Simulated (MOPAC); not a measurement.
# CSeO (SMILES O=C=[Se]): PM7-HH

Aim: a structure relaxation of CSeO. 

The results are computed with MOPAC 23.2.5.

1 further run of the same task is left out (set aside as unsound or not needed).

**What was measured.**

NIST CCCBDB quotes, for the gas: dipole moment 0.75 D.

The results are compared with them further down.

## 1. The molecule

The species is CSeO (3 atoms), meant as a singlet with charge 0. SMILES: `O=C=[Se]`. All atoms were displaced at random from a relaxed shape. The run starts from this shape.

Bond lengths: O1–C2 1.136 Å, C2–Se3 1.731 Å. Angles: O1–C2–Se3 178.7°.

## 2. A structure relaxation at PM7-HH

mol.mop reads:

```
DISP GNORM=0.01 CYCLES=300 EF PRECISE BONDS PM7-HH AUX(PRECISION=6) THREADS=1
COSe charge 0
O=C=[Se]
O     -0.807963 +1     0.992546 +1    -0.348128 +1
C     -0.115872 +1     0.139940 +1    -0.057705 +1
Se     0.944716 +1    -1.141883 +1     0.418532 +1
```

Run with:

```bash
$ mopac mol.mop
```

mol.out:

```text
MOPAC v23.2.5
PM7-HH CALCULATION RESULTS

 *  PM7        - The PM7 Hamiltonian to be used
 *  PRECISE    - TIGHTER CRITERIA TO BE USED
 *  EF         - USE EF ROUTINE FOR MINIMUM SEARCH
 *  THREADS=1  - MULTI-THREADING NOT USED
 *  CYCLES=    - DO A MAXIMUM OF 300 STEPS
 *  GNORM      - EXIT WHEN GRADIENT NORM DROPS BELOW 0.010
 *  AUX        - OUTPUT AUXILIARY INFORMATION
 *  DISP       - PRINT DISPERSION AND HYDROGEN BOND ENERGIES
 *  BONDS      - FINAL BOND-ORDER MATRIX TO BE PRINTED
DISP GNORM=0.01 CYCLES=300 EF PRECISE BONDS PM7-HH AUX(PRECISION=6) THREADS=1
 COSe charge 0
 O=C=[Se]
   ATOM   CHEMICAL          X               Y               Z
  NUMBER   SYMBOL      (ANGSTROMS)     (ANGSTROMS)     (ANGSTROMS)

     1       O         -0.80796300  *   0.99254600  *  -0.34812800  *
     2       C         -0.11587200  *   0.13994000  *  -0.05770500  *
     3      Se          0.94471600  *  -1.14188300  *   0.41853200  *

          CARTESIAN COORDINATES

    NO.       ATOM           X           Y           Z

     1         O         -0.8080      0.9925     -0.3481
     2         C         -0.1159      0.1399     -0.0577
     3        Se          0.9447     -1.1419      0.4185

           Empirical Formula: C O Se  =     3 atoms

      MOLECULAR POINT GROUP   :   C2v

      RHF CALCULATION, NO. OF DOUBLY OCCUPIED LEVELS = 8

          Geometry optimization using EF

          DIAGONAL MATRIX USED AS START HESSIAN

 CYCLE:     1 TIME:   0.000 TIME LEFT:  2.00D  GRAD.:    69.923 HEAT: -24.15505
 CYCLE:     2 TIME:   0.008 TIME LEFT:  2.00D  GRAD.:    52.989 HEAT: -24.45294
 CYCLE:     3 TIME:   0.000 TIME LEFT:  2.00D  GRAD.:     7.778 HEAT: -25.00598
 CYCLE:     4 TIME:   0.000 TIME LEFT:  2.00D  GRAD.:     0.754 HEAT: -25.03873
 CYCLE:     5 TIME:   0.000 TIME LEFT:  2.00D  GRAD.:     0.138 HEAT: -25.03899
 CYCLE:     6 TIME:   0.000 TIME LEFT:  2.00D  GRAD.:     0.081 HEAT: -25.03904
 CYCLE:     7 TIME:   0.000 TIME LEFT:  2.00D  GRAD.:     0.016 HEAT: -25.03904
 CYCLE:     8 TIME:   0.008 TIME LEFT:  2.00D  GRAD.:     0.034 HEAT: -25.03904
 CYCLE:     9 TIME:   0.000 TIME LEFT:  2.00D  GRAD.:     0.005 HEAT: -25.03904

     GRADIENT =  0.00463 IS LESS THAN CUTOFF =  0.01000

 -------------------------------------------------------------------------------
 DISP GNORM=0.01 CYCLES=300 EF PRECISE BONDS PM7-HH AUX(PRECISION=6) THREADS=1
 COSe charge 0
 O=C=[Se]

     GEOMETRY OPTIMISED USING EIGENVECTOR FOLLOWING (EF).
     SCF FIELD WAS ACHIEVED

                              PM7-HH CALCULATION

          FINAL HEAT OF FORMATION =        -25.03904 KCAL/MOL =    -104.76335 KJ/MOL

          TOTAL ENERGY            =     -13302.35202 KCAL/MOL = ELECTRONIC ENERGY + CORE-CORE REPULSION
          ENERGY OF ATOMS         =      13277.31718 KCAL/MOL
                              SUM =        -25.03484 KCAL/MOL
          DISPERSION ENERGY       =         -0.00420 KCAL/MOL
                              SUM =        -25.03904 KCAL/MOL = FINAL HEAT OF FORMATION

          TOTAL ENERGY            =       -576.84458 EV
          ELECTRONIC ENERGY       =      -1097.71764 EV
          CORE-CORE REPULSION     =        520.87306 EV
          COSMO AREA              =         85.92 SQUARE ANGSTROMS
          COSMO VOLUME            =         69.30 CUBIC ANGSTROMS

          GRADIENT NORM           =          0.00463          =       0.00267 PER ATOM
          IONIZATION POTENTIAL    =          8.856126 EV
          HOMO LUMO ENERGIES (EV) =         -8.856 -0.433
          NO. OF FILLED LEVELS    =          8
          MOLECULAR WEIGHT        =        106.9704         POINT GROUP:  C*v

          MOLECULAR DIMENSIONS (Angstroms)

            Atom       Atom       Distance
           Se     3    O     1     2.83006
            C     2    O     1     0.00002
            O     1   Se     3     0.00000

          SCF CALCULATIONS        =         12

          WALL-CLOCK TIME         =      0.023 SECONDS
          COMPUTATION TIME        =      0.022 SECONDS

   ATOM   CHEMICAL          X               Y               Z
  NUMBER   SYMBOL      (ANGSTROMS)     (ANGSTROMS)     (ANGSTROMS)

     1       O         -0.79930762  *   0.97841274  *  -0.34886913  *
     2       C         -0.09283199  *   0.11905762  *  -0.03858424  *
     3      Se          0.93183382  *  -1.12737652  *   0.41140815  *

                             CARTESIAN COORDINATES

   1    O       -0.799307624     0.978412740    -0.348869129
   2    C       -0.092831991     0.119057623    -0.038584237
   3   Se        0.931833817    -1.127376516     0.411408147

           Empirical Formula: C O Se  =     3 atoms

      MOLECULAR POINT GROUP   :   C*v

                  EIGENVALUES
 -33.81834 -25.84527 -19.47171 -16.15407 -16.15407 -13.78125  -8.85613  -8.85613
  -0.43329  -0.43329  -0.40024   3.74292

              NET ATOMIC CHARGES AND DIPOLE CONTRIBUTIONS

  ATOM NO.   TYPE          CHARGE      No. of ELECS.   s-Pop       p-Pop
    1          O          -0.241456        6.2415     1.85775     4.38370
    2          C           0.253197        3.7468     1.33702     2.40978
    3         Se          -0.011741        6.0117     1.97337     4.03838
 DIPOLE           X         Y         Z       TOTAL
 POINT-CHG.     0.762    -0.926     0.334     1.245
 HYBRID        -0.936     1.139    -0.411     1.530
 SUM           -0.174     0.212    -0.077     0.285

          ATOMIC ORBITAL ELECTRON POPULATIONS

     Atom    s        px        py        pz
    1  O   1.85775   1.45115   1.40685   1.52570
    2  C   1.33702   0.81161   0.84831   0.74986
    3 Se   1.97337   1.30015   1.09808   1.64015

          BONDING CONTRIBUTION OF EACH M.O.

  1.2248  0.6890  0.4903  1.4140  1.4140  1.1752  0.7000  0.7000 -2.1140 -2.1140
 -1.6627 -1.9166

            (VALENCIES)   BOND ORDERS

     1  O     (2.401)     2  C 2.118     3 Se 0.283

     2  C     (3.621)     1  O 2.118     3 Se 1.502

     3 Se     (1.785)     2  C 1.502     1  O 0.283

 *                    *
 * JOB ENDED NORMALLY *
 *                    *

 TOTAL JOB TIME:             0.02 SECONDS

 == MOPAC DONE ==
```

It took 0.04 s on 1 thread of Arm Neoverse N1, shared host.

Steps, from the record of the run:

| step | energy from the first frame kept (eV) | largest force (eV/Å) |
| --- | --- | --- |
| 0 | 0.0000 | 2.4241 |
| 1 | -0.0129 | 1.8455 |
| 2 | -0.0369 | 0.2601 |
| 3 | -0.0383 | 0.0229 |
| 4 | -0.0383 | 0.0048 |
| 5 | -0.0383 | 0.0026 |
| 6 | -0.0383 | 0.0005 |
| 7 | -0.0383 | 0.0011 |
| 8 | -0.0383 | 0.0002 |

After the run. Bond lengths: O1–C2 1.155 Å, C2–Se3 1.675 Å. Angles: O1–C2–Se3 180.0°.

## 3. Summary of results

Level: PM7-HH.

| quantity | value |
| --- | --- |
| total energy at the end | -21.19865 Eh |
| dipole moment | 0.29 D |
| HOMO energy | -8.86 eV |
| LUMO energy | -0.43 eV |
| HOMO–LUMO gap | 8.42 eV |
| dispersion energy | -0.02 kJ/mol |
| heat of formation | -25.0 kcal/mol |

**Reading.** At the final geometry: Bond lengths: O1–C2 1.155 Å, C2–Se3 1.675 Å. Angles: O1–C2–Se3 180.0°. The optimisation took 8 steps and changed the energy by -0.038 eV. The measured dipole moment is 0.75 D (NIST CCCBDB); the computed value is 0.46 D (62 %) too low.
